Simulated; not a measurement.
# Be3OsC2: a trial structure relaxed, part 2 of 3

The task: take a trial cell of Be3OsC2 to zero force and stress.

DFT PBE, scalar-relativistic, plane waves, PAW.

## 3. Coarse relaxation

input.yaml reads:

```yaml
crystal:
  lattice:
    - [3.32458052, 0.0, 0.0]
    - [-1.66229026, 2.87917119, 0.0]
    - [0.0, 0.0, 6.21388001]
  atoms:
    - { symbol: Be, position: [0.0, 0.0, 0.5] }
    - { symbol: Be, position: [0.33333333, 0.66666667, 0.0] }
    - { symbol: Be, position: [0.33333333, 0.66666667, 0.5] }
    - { symbol: Os, position: [0.0, 0.0, 0.0] }
    - { symbol: C, position: [0.66666667, 0.33333333, 0.23545399] }
    - { symbol: C, position: [0.66666667, 0.33333333, 0.76454601] }
basis:
  ecutwfc: 420
kpoints:
  mp_grid: { grid: [6, 6, 4] }
hamiltonian:
  xc: pbe
scf:
  occupations: { method: gaussian, width: 0.1 }
  lower_state_search: "off"
output:
  forces: true
  stress: true
  eigenvalues: true
relax:
  adjacent_minimum: "off"
  f_tol: 0.04
  max_steps: 70
  cell: { stress_tol: 0.4 }
```

Started as:

```console
dft run input.yaml --threads 1 --pin off --max-ram 2560MiB --backend cpu --events-out ev --progress --plain --runs-dir out
```

What it wrote:

```text
Warning: RAYON_NUM_THREADS=1 ignored (pool sized by the plan → 1); use --threads N
Engine: dft, aarch64-unknown-linux-gnu
[... 5 set-up lines as earlier in the session ...]
  parameter kappa = 0.804
  parameter beta = 0.06672455060314922
  exchange = pbe_x(kappa = kappa, mu = beta*pi^2/3)
  correlation = pbe_c(beta = beta)
Crystal: 6 atoms, lattice volume = 59.479 Å³
Basis set: ecut = 420 eV, 1185 PW (Γ), exchange–correlation on 48×48×90 points (8 copies of the dense FFT grid, shifted against one another)
Bands: 21, of which v1, the nominal top of the filled ones, is band 15 counted from 1 (14 counted from 0)
[... 1 set-up line as earlier in the session ...]
Space group: P-6m2 (ITA 187), of the structure as read, at distance tolerance 3.9e-5 Å
k-points: 21 of 144 (time reversal used)
Non-local potential: Be, projectors of the file, l = 0: 2, l = 1: 2, l = 2: 1
Non-local potential: Os, projectors of the file, l = 0: 3, l = 1: 2, l = 2: 2, l = 3: 1
Non-local potential: C, projectors of the file, l = 0: 2, l = 1: 2, l = 2: 1
PAW form: soft (Blöchl's): semilocal exchange-correlation on the pseudo side does not see the compensation charge
PAW one-centre angular grid: Be, 110 points (default); XC on 64 Gauss nodes
PAW one-centre angular grid: Os, 590 points (default); XC on 64 Gauss nodes
PAW one-centre angular grid: C, 110 points (default); XC on 64 Gauss nodes
Initial density: superposition of atomic densities (neutral atoms: chi_scale 0, normalization atom), corrected by the library's trained network
Initial wavefunctions: pseudopotential atomic-orbital guess
Functional: x = pbe(κ = 0.804, μ = 0.2195149727645171), c = pbe(β = 0.06672455060314922)
SCF iter   1: F=—  HF=-12151.637417 eV  |F-HF|=—  |Δ(HF+E_count)|=         —  Δρ=1.39e-2  dr2=4.63e-1  ethr=1.77e-3  ⟨swp⟩=5.2  Hψ=2146  notcnv=0
preconditioner: auto → Kerker (q_TF=auto, 2.434 Å⁻¹)  [metal: Δε(μ)=0.058 eV  Ē_g=7.227 eV  σ=0.100 eV  W_gap=0.31  n_scr=22 (ndim 8)  ℏωp=22.6 eV  f_vac=0.000  D(μ)=2.64/eV (n_scr^D=22)]
SCF iter   2: F=—  HF=-12151.596967 eV  |F-HF|=—  |Δ(HF+E_count)|=   4.04e-2  Δρ=7.85e-3  dr2=1.65e-1  ethr=1.54e-3  ⟨swp⟩=1.0  Hψ=609  notcnv=0
SCF iter   3: F=—  HF=-12151.577969 eV  |F-HF|=—  |Δ(HF+E_count)|=   1.90e-2  Δρ=2.15e-3  dr2=3.77e-3  ethr=5.49e-4  ⟨swp⟩=2.0  Hψ=514  notcnv=0  defer=1
SCF iter   4: F=—  HF=-12151.577369 eV  |F-HF|=—  |Δ(HF+E_count)|=   6.00e-4  Δρ=6.35e-4  dr2=7.41e-4  ethr=1.26e-5  ⟨swp⟩=2.1  Hψ=595  notcnv=0  defer=1
SCF iter   5: F=—  HF=-12151.577305 eV  |F-HF|=—  |Δ(HF+E_count)|=   6.45e-5  Δρ=2.33e-4  dr2=1.07e-4  ethr=2.47e-6  ⟨swp⟩=1.0  Hψ=419  notcnv=0  defer=1
SCF iter   6: F=—  HF=-12151.577291 eV  |F-HF|=—  |Δ(HF+E_count)|=   1.32e-5  Δρ=8.10e-5  dr2=1.46e-5  ethr=3.56e-7  ⟨swp⟩=1.0  Hψ=420  notcnv=0  defer=1
SCF iter   7: F=—  HF=-12151.577330 eV  |F-HF|=—  |Δ(HF+E_count)|=   3.90e-5  Δρ=2.52e-5  dr2=1.24e-6  ethr=4.88e-8  ⟨swp⟩=1.1  Hψ=439  notcnv=0  defer=13
SCF iter   8: F=-12151.577330 eV  HF=-12151.577330 eV  |F-HF|=6.33e-9  |Δ(HF+E_count)|=   1.49e-7  Δρ=2.24e-6  dr2=7.98e-9  ethr=3.33e-10  ⟨swp⟩=5.9  Hψ=1771  notcnv=0
SCF 1 converged in 8 iterations: F = -12151.577330 eV  dr2 = 7.98e-9
relax step   1: F+E_penalty+E_count = -12151.57733014 eV  Δ(F+E_penalty+E_count) = +0.000e0 eV  max|allowed force component| = 3.067e-1 eV/Å  Δτ_max = 0.0000 Å  P = +8.456 GPa  Ω = 59.479 Å³  (8 SCF iters, dr2 threshold 1.00e-7 eV, accepted)
Crystal: 6 atoms, lattice volume = 59.307 Å³
Basis set: ecut = 420 eV, 1159 PW (Γ), exchange–correlation on 48×48×90 points (8 copies of the dense FFT grid, shifted against one another)
Initial density: handed on by an earlier stage of this run
Initial wavefunctions: those handed on with the density
iter 1 solved again at ethr=6.34e-4 eV; its pass at ethr=3.10e-3 eV (dr2=1.90e-1 eV) is discarded
SCF iter   1: F=—  HF=-12152.520887 eV  |F-HF|=—  |Δ(HF+E_count)|=         —  Δρ=1.14e-2  dr2=1.92e-1  ethr=6.34e-4  ⟨swp⟩=1.0  Hψ=2653  notcnv=0
preconditioner: auto → Kerker (q_TF=auto, 2.435 Å⁻¹)  [metal: Δε(μ)=0.096 eV  Ē_g=7.333 eV  σ=0.100 eV  W_gap=0.42  n_scr=22 (ndim 8)  ℏωp=22.6 eV  f_vac=0.000  D(μ)=1.20/eV (n_scr^D=2)]
SCF iter   2: F=—  HF=-12152.499954 eV  |F-HF|=—  |Δ(HF+E_count)|=   2.09e-2  Δρ=5.57e-3  dr2=4.71e-2  ethr=6.34e-4  ⟨swp⟩=1.0  Hψ=441  notcnv=0
SCF iter   3: F=—  HF=-12152.493917 eV  |F-HF|=—  |Δ(HF+E_count)|=   6.04e-3  Δρ=7.64e-4  dr2=3.72e-4  ethr=1.57e-4  ⟨swp⟩=1.1  Hψ=443  notcnv=0
SCF iter   4: F=—  HF=-12152.493852 eV  |F-HF|=—  |Δ(HF+E_count)|=   6.49e-5  Δρ=1.55e-4  dr2=2.73e-5  ethr=1.24e-6  ⟨swp⟩=2.2  Hψ=628  notcnv=0
SCF iter   5: F=—  HF=-12152.493849 eV  |F-HF|=—  |Δ(HF+E_count)|=   3.26e-6  Δρ=4.49e-5  dr2=1.32e-6  ethr=9.10e-8  ⟨swp⟩=2.5  Hψ=622  notcnv=0
SCF iter   6: F=-12152.493849 eV  HF=-12152.493849 eV  |F-HF|=2.53e-8  |Δ(HF+E_count)|=   7.93e-8  Δρ=7.12e-6  dr2=4.96e-8  ethr=2.00e-9  ⟨swp⟩=5.0  Hψ=1748  notcnv=0
SCF 2 converged in 6 iterations: F = -12152.493849 eV  dr2 = 4.96e-8
relax step   2: F+E_penalty+E_count = -12152.49384882 eV  Δ(F+E_penalty+E_count) = -9.165e-1 eV  max|allowed force component| = 6.303e-1 eV/Å  Δτ_max = 0.0179 Å  P = +2.544 GPa  Ω = 59.307 Å³  energy of the carried Pulay correction = +1.859e-4 eV  (6 SCF iters, dr2 threshold 6.00e-7 eV, accepted)
Crystal: 6 atoms, lattice volume = 58.165 Å³
Basis set: ecut = 420 eV, 1105 PW (Γ), exchange–correlation on 48×48×90 points (8 copies of the dense FFT grid, shifted against one another)
iter 1 solved again at ethr=7.56e-4 eV; its pass at ethr=3.10e-3 eV (dr2=2.27e-1 eV) is discarded
SCF iter   1: F=—  HF=-12153.165996 eV  |F-HF|=—  |Δ(HF+E_count)|=         —  Δρ=1.30e-2  dr2=2.31e-1  ethr=7.56e-4  ⟨swp⟩=1.0  Hψ=2648  notcnv=0
preconditioner: auto → Resta (q_TF=auto, 2.443 Å⁻¹)  ε∞=10.5  [insulator: Δε(μ)=0.128 eV  Ē_g=7.401 eV  σ=0.100 eV  W_gap=0.52  n_scr=22 (ndim 8)  ℏωp=22.8 eV  f_vac=0.000  D(μ)=1.67/eV (n_scr^D=10)  ε∞_Penn≈10.5]
SCF iter   2: F=—  HF=-12153.144564 eV  |F-HF|=—  |Δ(HF+E_count)|=   2.14e-2  Δρ=5.77e-3  dr2=4.42e-2  ethr=7.56e-4  ⟨swp⟩=1.0  Hψ=441  notcnv=0
preconditioner: auto → Kerker (q_TF=auto, 2.443 Å⁻¹)  [metal: Δε(μ)=0.080 eV  Ē_g=7.378 eV  σ=0.100 eV  W_gap=0.39  n_scr=22 (ndim 8)  ℏωp=22.8 eV  f_vac=0.000  D(μ)=1.84/eV (n_scr^D=22)]
SCF iter   3: F=—  HF=-12153.139721 eV  |F-HF|=—  |Δ(HF+E_count)|=   4.84e-3  Δρ=7.45e-4  dr2=2.96e-4  ethr=1.47e-4  ⟨swp⟩=1.1  Hψ=443  notcnv=0
SCF iter   4: F=—  HF=-12153.139642 eV  |F-HF|=—  |Δ(HF+E_count)|=   7.90e-5  Δρ=1.44e-4  dr2=1.50e-5  ethr=9.87e-7  ⟨swp⟩=2.4  Hψ=639  notcnv=0
SCF iter   5: F=—  HF=-12153.139639 eV  |F-HF|=—  |Δ(HF+E_count)|=   3.37e-6  Δρ=2.85e-5  dr2=7.88e-7  ethr=5.00e-8  ⟨swp⟩=2.0  Hψ=597  notcnv=0
SCF iter   6: F=-12153.139639 eV  HF=-12153.139639 eV  |F-HF|=6.72e-9  |Δ(HF+E_count)|=   8.64e-8  Δρ=5.39e-6  dr2=1.68e-8  ethr=2.00e-9  ⟨swp⟩=4.9  Hψ=1629  notcnv=0
SCF 3 converged in 6 iterations: F = -12153.139639 eV  dr2 = 1.68e-8
relax step   3: F+E_penalty+E_count = -12153.13963883 eV  Δ(F+E_penalty+E_count) = -6.458e-1 eV  max|allowed force component| = 5.835e-1 eV/Å  Δτ_max = 0.0563 Å  P = +0.307 GPa  Ω = 58.165 Å³  energy of the carried Pulay correction = +1.433e-3 eV  (6 SCF iters, dr2 threshold 6.00e-7 eV, accepted)
[... from here on, the SCF cycles and remarks between the steps are left out ...]
relax step   4: F+E_penalty+E_count = -12153.59926983 eV  Δ(F+E_penalty+E_count) = -4.596e-1 eV  max|allowed force component| = 3.795e-1 eV/Å  Δτ_max = 0.0588 Å  P = +1.091 GPa  Ω = 56.538 Å³  energy of the carried Pulay correction = +3.251e-3 eV  (6 SCF iters, dr2 threshold 6.00e-7 eV, accepted)
relax step   5: F+E_penalty+E_count = -12154.02108726 eV  Δ(F+E_penalty+E_count) = -4.218e-1 eV  max|allowed force component| = 5.061e-1 eV/Å  Δτ_max = 0.0416 Å  P = +1.553 GPa  Ω = 55.177 Å³  energy of the carried Pulay correction = +4.812e-3 eV  (6 SCF iters, dr2 threshold 6.00e-7 eV, accepted)
relax step   6: F+E_penalty+E_count = -12154.56368993 eV  Δ(F+E_penalty+E_count) = -5.426e-1 eV  max|allowed force component| = 1.023e0 eV/Å  Δτ_max = 0.0443 Å  P = +1.795 GPa  Ω = 53.875 Å³  energy of the carried Pulay correction = +6.340e-3 eV  (6 SCF iters, dr2 threshold 6.00e-7 eV, accepted)
relax step   7: F+E_penalty+E_count = -12155.08555421 eV  Δ(F+E_penalty+E_count) = -5.219e-1 eV  max|allowed force component| = 1.598e0 eV/Å  Δτ_max = 0.0669 Å  P = +3.522 GPa  Ω = 52.439 Å³  energy of the carried Pulay correction = +8.068e-3 eV  (6 SCF iters, dr2 threshold 6.00e-7 eV, accepted)
relax step   8: F+E_penalty+E_count = -12155.56743297 eV  Δ(F+E_penalty+E_count) = -4.819e-1 eV  max|allowed force component| = 1.366e0 eV/Å  Δτ_max = 0.1951 Å  P = +2.648 GPa  Ω = 52.615 Å³  energy of the carried Pulay correction = +7.853e-3 eV  (6 SCF iters, dr2 threshold 6.00e-7 eV, accepted)
relax step   9: F+E_penalty+E_count = -12155.72855628 eV  Δ(F+E_penalty+E_count) = -1.611e-1 eV  max|allowed force component| = 7.044e-1 eV/Å  Δτ_max = 0.1472 Å  P = +2.321 GPa  Ω = 53.795 Å³  energy of the carried Pulay correction = +6.435e-3 eV  (6 SCF iters, dr2 threshold 6.00e-7 eV, accepted)
relax step  10: F+E_penalty+E_count = -12155.64740467 eV  Δ(F+E_penalty+E_count) = +8.115e-2 eV  max|allowed force component| = 1.071e0 eV/Å  Δτ_max = 0.0522 Å  P = -5.273 GPa  Ω = 55.233 Å³  energy of the carried Pulay correction = +4.747e-3 eV  (6 SCF iters, dr2 threshold 6.00e-7 eV, rejected (line search))
relax step  11: F+E_penalty+E_count = -12155.74081527 eV  Δ(F+E_penalty+E_count) = -1.226e-2 eV  max|allowed force component| = 8.480e-2 eV/Å  Δτ_max = 0.0225 Å  P = +0.047 GPa  Ω = 54.079 Å³  energy of the carried Pulay correction = +6.098e-3 eV  (6 SCF iters, accepted)
relax step  12: F+E_penalty+E_count = -12155.74090399 eV  Δ(F+E_penalty+E_count) = -8.872e-5 eV  max|allowed force component| = 5.583e-3 eV/Å  Δτ_max = 0.0045 Å  P = -0.133 GPa  Ω = 54.195 Å³  energy of the carried Pulay correction = +5.961e-3 eV  (6 SCF iters, dr2 threshold 4.49e-7 eV, accepted)
relax step  13: F+E_penalty+E_count = -12155.78312558 eV  Δ(F+E_penalty+E_count) = -4.222e-2 eV  max|allowed force component| = 3.262e-3 eV/Å  Δτ_max = 0.0000 Å  P = +0.823 GPa  Ω = 54.195 Å³  stress off target by 1.29e0 GPa  SCF on the basis re-selected at this cell (its energy is not comparable with the rows above)  (6 SCF iters)
relax step  14: F+E_penalty+E_count = -12155.78431712 eV  Δ(F+E_penalty+E_count) = -1.192e-3 eV  max|allowed force component| = 5.004e-3 eV/Å  Δτ_max = 0.0005 Å  P = +0.126 GPa  Ω = 54.492 Å³  energy of the carried Pulay correction = -4.000e-4 eV  (6 SCF iters, dr2 threshold 6.00e-7 eV, accepted)
iter 1 solved again at ethr=1.60e-6 eV; its pass at ethr=3.10e-3 eV (dr2=4.81e-4 eV) is discarded
SCF iter   1: F=—  HF=-12155.784570 eV  |F-HF|=—  |Δ(HF+E_count)|=         —  Δρ=7.52e-5  dr2=1.14e-7  ethr=1.60e-6  ⟨swp⟩=2.2  Hψ=3015  notcnv=0
eigensolver tolerance schedule: the retry pair's looser diagonalisation over-reported the residual by 4232.71 of it (diagonalisation noise at an unbounded share of the residual, at the tolerance the schedule requests for it); recorded, not acted on — ethr = c·dr2/N_el stays at c = 1.0e-1
preconditioner: auto → Resta (q_TF=auto, 2.470 Å⁻¹)  ε∞=9.4  [insulator: Δε(μ)=0.148 eV  Ē_g=8.147 eV  σ=0.100 eV  W_gap=0.65  n_scr=20 (ndim 8)  ℏωp=23.6 eV  f_vac=0.000  D(μ)=2.93/eV (n_scr^D=22)  ε∞_Penn≈9.4]
SCF iter   2: F=—  HF=-12155.784704 eV  |F-HF|=—  |Δ(HF+E_count)|=   1.34e-4  Δρ=3.80e-5  dr2=2.46e-8  ethr=3.79e-10  ⟨swp⟩=3.0  Hψ=847  notcnv=0
iter 3 did not close the SCF: its close was put off for the readings that it lacked (scf_convergence_deferred on its scf_iter line)
SCF iter   3: F=-12155.784706 eV  HF=-12155.784706 eV  |F-HF|=1.65e-8  |Δ(HF+E_count)|=   1.74e-6  Δρ=3.97e-6  dr2=5.05e-10  ethr=8.19e-11  ⟨swp⟩=2.3  Hψ=660  notcnv=0
iter 4 did not close the SCF: its close was put off for the readings that it lacked (scf_convergence_deferred on its scf_iter line)
SCF iter   4: F=-12155.784706 eV  HF=-12155.784706 eV  |F-HF|=0.00e0  |Δ(HF+E_count)|=   1.66e-8  Δρ=5.07e-7  dr2=4.97e-11  ethr=1.68e-12  ⟨swp⟩=2.6  Hψ=659  notcnv=0
iter 5 did not close the SCF: its close was put off for the readings that it lacked (scf_convergence_deferred on its scf_iter line)
SCF iter   5: F=-12155.784706 eV  HF=-12155.784706 eV  |F-HF|=1.82e-12  |Δ(HF+E_count)|=  9.09e-12  Δρ=9.20e-8  dr2=2.22e-12  ethr=1.00e-12  ⟨swp⟩=1.0  Hψ=441  notcnv=0
iter 6 did not close the SCF: its close was put off for the readings that it lacked (scf_convergence_deferred on its scf_iter line)
SCF iter   6: F=-12155.784706 eV  HF=-12155.784706 eV  |F-HF|=3.64e-12  |Δ(HF+E_count)|=    0.00e0  Δρ=1.79e-8  dr2=1.27e-13  ethr=1.00e-12  ⟨swp⟩=1.0  Hψ=441  notcnv=0
SCF iter   7: F=-12155.784706 eV  HF=-12155.784706 eV  |F-HF|=5.46e-12  |Δ(HF+E_count)|=  1.82e-12  Δρ=3.28e-9  dr2=2.84e-15  ethr=1.00e-12  ⟨swp⟩=1.0  Hψ=968  notcnv=0
SCF 15 converged in 7 iterations: F = -12155.784706 eV  dr2 = 2.84e-15
relax step  15: F+E_penalty+E_count = -12155.78470588 eV  Δ(F+E_penalty+E_count) = -3.888e-4 eV  max|allowed force component| = 4.696e-3 eV/Å  Δτ_max = 0.0000 Å  P = +0.134 GPa  Ω = 54.492 Å³  stress off target by 2.05e-1 GPa  SCF on the basis re-selected at this cell (its energy is not comparable with the rows above)  (7 SCF iters)
basis re-selected at this cell: Δ(F+E_penalty+E_count) = -3.888e-4 eV, ΔP = +0.009 GPa vs the last step (what re-selecting the basis moved, of the pressure what is left beyond the Pulay correction that the steps carried, after the strain that the cell walked since its last selection, with what the two solves' SCF thresholds leave and, on support functions, any second-order correction that the steps lacked; it is no measure of the basis error at this ecutwfc). This SCF's stress stands 2.05e-1 GPa from its target on what of the cell is left free (relax.cell.stress_tol is 4.00e-1 GPa) and its largest allowed force component is 4.70e-3 eV/Å (relax.f_tol is 4.00e-2 eV/Å): within both
SCF converged after 7 iterations
Free energy (F): -12155.784706 eV
Harris-Foulkes:  -12155.784706 eV  (|F-HF|=5.46e-12)
Internal energy: -12155.770079 eV  (E = F + TS)
E sigma→0 (E₀):  -12155.777392 eV
Entropy (-TS):   -0.014627 eV (-2.438 meV/atom)
Fermi energy:    12.935174 eV
--- Per-component energies (eV) ---
  E_band       = -174.766644
  E_kinetic    = 794.544447
  E_local      = -1690.680703  (includes V_loc(G=0)·N_el)
  E_nonlocal   = 68.055897
  E_hartree    = 670.151142
  E_xc         = -418.895936
  E_vxc        = -461.281706  (∫ρ·V_xc dr)
  E_paw        = -9387.654458  (= ΣΔE_a)
  E_vpaw       = -225.706817  (= ΣTr[D̂ρ^β])
  E_aug_tail   = -0.000044  (compensation charges beyond the density's cutoff)
  E_ewald      = -2191.290424
  E_smearing   = -0.014627  (= −TS)
  E_closure    = 0.000000  (closes the sum)
  Σ components = -12155.784706   (vs F -12155.784706, Δ=0.00e0)
--- Forces (eV/Å), atoms counted from 1 ---
  atom   1  Be     0.00000000     0.00000000     0.00000000
  atom   2  Be    -0.00000000    -0.00000000    -0.00000000
  atom   3  Be    -0.00000000    -0.00000000    -0.00000000
  atom   4  Os     0.00000000     0.00000000     0.00000000
  atom   5  C     -0.00000000     0.00000000    -0.00469648
  atom   6  C     -0.00000000     0.00000000     0.00469648
  max |Σ_I F_I| component: 1.62e-16 eV/Å
--- Stress (GPa, compression-positive) ---
        0.205061       0.000000       0.000000
        0.000000       0.205061       0.000000
        0.000000       0.000000      -0.006707
  P = ⅓ Tr σ = 0.1345 GPa (1.345 kbar)
--- Band table (eV; the first three rows and the last of 21) ---
  k-point 0: bands = ["-72.6615", "-32.3400", "-32.1271", "-32.1271", "-3.4282", "4.7526", "4.8188", "7.0313", "7.0313", "8.5479", "10.4141", "10.4141", "10.7990", "10.7990", "12.5478", "13.1992", "13.1992", "13.8953", "15.1333", "15.1333", "16.9904"]
  k-point 1: bands = ["-72.6615", "-32.3384", "-32.1270", "-32.1270", "-3.2673", "2.7905", "7.0254", "7.2759", "7.2759", "8.7136", "9.3422", "9.3422", "11.1434", "11.1434", "12.4647", "12.9826", "13.4258", "13.4258", "16.0144", "16.0144", "17.0865"]
  k-point 2: bands = ["-72.6616", "-32.3368", "-32.1269", "-32.1269", "-3.0831", "1.9470", "7.5924", "7.5924", "8.1404", "8.9175", "8.9175", "8.9269", "10.4009", "10.4009", "12.1764", "12.4755", "15.1574", "15.1574", "15.6880", "15.6880", "17.4454"]
  k-point 20: bands = ["-72.6613", "-32.3338", "-32.1423", "-32.1386", "-2.5701", "4.1999", "4.2044", "5.2035", "7.3852", "7.5555", "8.6783", "10.0053", "11.8706", "11.9922", "12.7963", "13.2831", "14.6590", "15.8891", "16.0111", "17.4100", "18.0796"]
--- Relaxed structure (13 steps of the walk, 12 accepted, 2 SCFs on fresh bases) ---
  F+E_penalty+E_count = -12155.78470588 eV   max|allowed force component| = 4.696e-3 eV/Å   (the final SCF, on the basis selected at the relaxed cell)
  cell:  # Å, volume = 54.4919 Å³
    - [3.797873665016, 2.6273047261464997e-17, 9.572422192862113e-18]
    - [-1.898936832508, 3.289055074267767, -4.786211096431052e-18]
    - [1.7891545271722688e-17, 8.916446206535639e-33, 4.362344818892187]
  atoms:
    - { symbol: Be, position: [-1.5407439555097887e-33, 3.449109353061636e-34, 0.5] }
    - { symbol: Be, position: [0.33333333333333337, 0.6666666666666667, -1.5570416131555044e-34] }
    - { symbol: Be, position: [0.33333333333333337, 0.6666666666666667, 0.5] }
    - { symbol: Os, position: [-6.1456937256185875e-34, -1.1775747084190233e-34, 8.781633215182037e-35] }
    - { symbol: C, position: [0.6666666666666665, 0.33333333333333337, 0.3337321246359116] }
    - { symbol: C, position: [0.6666666666666665, 0.33333333333333337, 0.6662678753640887] }
```

Wall time 80 s (1 thread of Arm Neoverse N1, shared host); peak memory 0.34 GiB.

Relaxation path:

```
step  E - E(step 1) (eV/cell)  largest force component (eV/Å)  pressure (GPa)  volume (Å³)
   1                   0.0000                          0.3067            8.46        59.48
   2                  -0.9165                          0.6303            2.54        59.31
   3                  -1.5623                          0.5835            0.31        58.16
   4                  -2.0219                          0.3795            1.09        56.54
   5                  -2.4438                          0.5061            1.55        55.18
   6                  -2.9864                          1.0230            1.80        53.88
   7                  -3.5082                          1.5984            3.52        52.44
   8                  -3.9901                          1.3656            2.65        52.62
   9                  -4.1512                          0.7044            2.32        53.80
  10                  -4.0701                          1.0705           -5.27        55.23
  11                  -4.1635                          0.0848            0.05        54.08
  12                  -4.1636                          0.0056           -0.13        54.20
  13                  -4.2058                          0.0033            0.82        54.20
  14                  -4.2070                          0.0050            0.13        54.49
  15                  -4.2074                          0.0047            0.13        54.49
```

Step 1 is the start. Steps 13, 15 each repeat the geometry before them on a plane-wave basis chosen anew, so the energy can jump there without any move. Step 10 was tried and not accepted.

|  | before | after | change |
| --- | --- | --- | --- |
| a (Å) | 3.325 | 3.798 | +14.2 % |
| b (Å) | 3.325 | 3.798 | +14.2 % |
| c (Å) | 6.214 | 4.362 | -29.8 % |
| volume (Å³/atom) | 9.91 | 9.08 | -8.4 % |
| shortest distance (Å) | 1.919 | 1.451 | -24.4 % |
| space group (0.01 Å) | P-6m2 | P-6m2 | same |

Forces and stress were held to the start's 12 operations: a distortion of lower symmetry was not tested.

## 4. Spin check on a coarse mesh

input.yaml reads:

```yaml
crystal:
  lattice:
    - [3.797873665, 0.0, 0.0]
    - [-1.8989368325, 3.2890550743, 0.0]
    - [0.0, 0.0, 4.3623448189]
  atoms:
    - { symbol: Be, position: [0.0, 0.0, 0.5] }
    - { symbol: Be, position: [0.3333333333, 0.6666666667, 0.0] }
    - { symbol: Be, position: [0.3333333333, 0.6666666667, 0.5] }
    - { symbol: Os, position: [0.0, 0.0, 0.0], spin: 1.0 }
    - { symbol: C, position: [0.6666666667, 0.3333333333, 0.3337321246] }
    - { symbol: C, position: [0.6666666667, 0.3333333333, 0.6662678754] }
basis:
  ecutwfc: 420
kpoints:
  mp_grid: { grid: [6, 6, 4] }
hamiltonian:
  xc: pbe
scf:
  occupations: { method: gaussian, width: 0.1 }
  lower_state_search: "off"
output:
  forces: true
  stress: true
  eigenvalues: true
  populations: true
magnetization:
  spin_polarized: true
```

Started as:

```console
dft run input.yaml --threads 1 --pin off --max-ram 2560MiB --backend cpu --events-out ev --progress --plain --runs-dir out
```

What it wrote, cut to the lines that bear on the results:

```text
[...]
SCF converged after 16 iterations
Magnetization: -0.0000 μB (15.0000 up, 15.0000 down)
Absolute magnetization: 0.0000 μB (∫|ρ↑−ρ↓|, with the PAW one-centre terms)
Spin contamination: 0.0000 ħ² per cell (⟨S²⟩ above its minimum at these occupations)
[...]
        0.000000      -0.000000      -0.006711
  P = ⅓ Tr σ = 0.1345 GPa (1.345 kbar)
--- Band table (eV; the first three rows and the last of 42) ---
[... band rows left out ...]
[...]
--- Löwdin populations: 6 sites ---
  site symbol       q [e]    m [muB]
     0     Be      0.7570     0.0000
     1     Be      0.8267    -0.0000
     2     Be      0.8002    -0.0000
     3     Os     16.5605     0.0000
     4      C      4.8472    -0.0000
     5      C      4.8472    -0.0000
  spilling = 0.045375 (of n_electrons = 30.000000)
```

It took 20 s on 1 thread of Arm Neoverse N1, shared host; peak memory 0.34 GiB.

By site:

| atom | Löwdin electrons |
| --- | --- |
| Be1 | 0.76 |
| Be2 | 0.83 |
| Be3 | 0.80 |
| Os4 | 16.56 |
| C5 | 4.85 |
| C6 | 4.85 |

The Löwdin counts miss 1.36 of the 30 electrons, which the atomic orbitals do not span, so they are no charges.

The same cell is solved with trial moments on Os. The largest site moment that stays is 0.00 μB and the cell's total 0.00 μB. The workflow keeps spin only above 0.25 μB on a site, so the next run goes without spin.

(Part 2 of 3 ends here.)
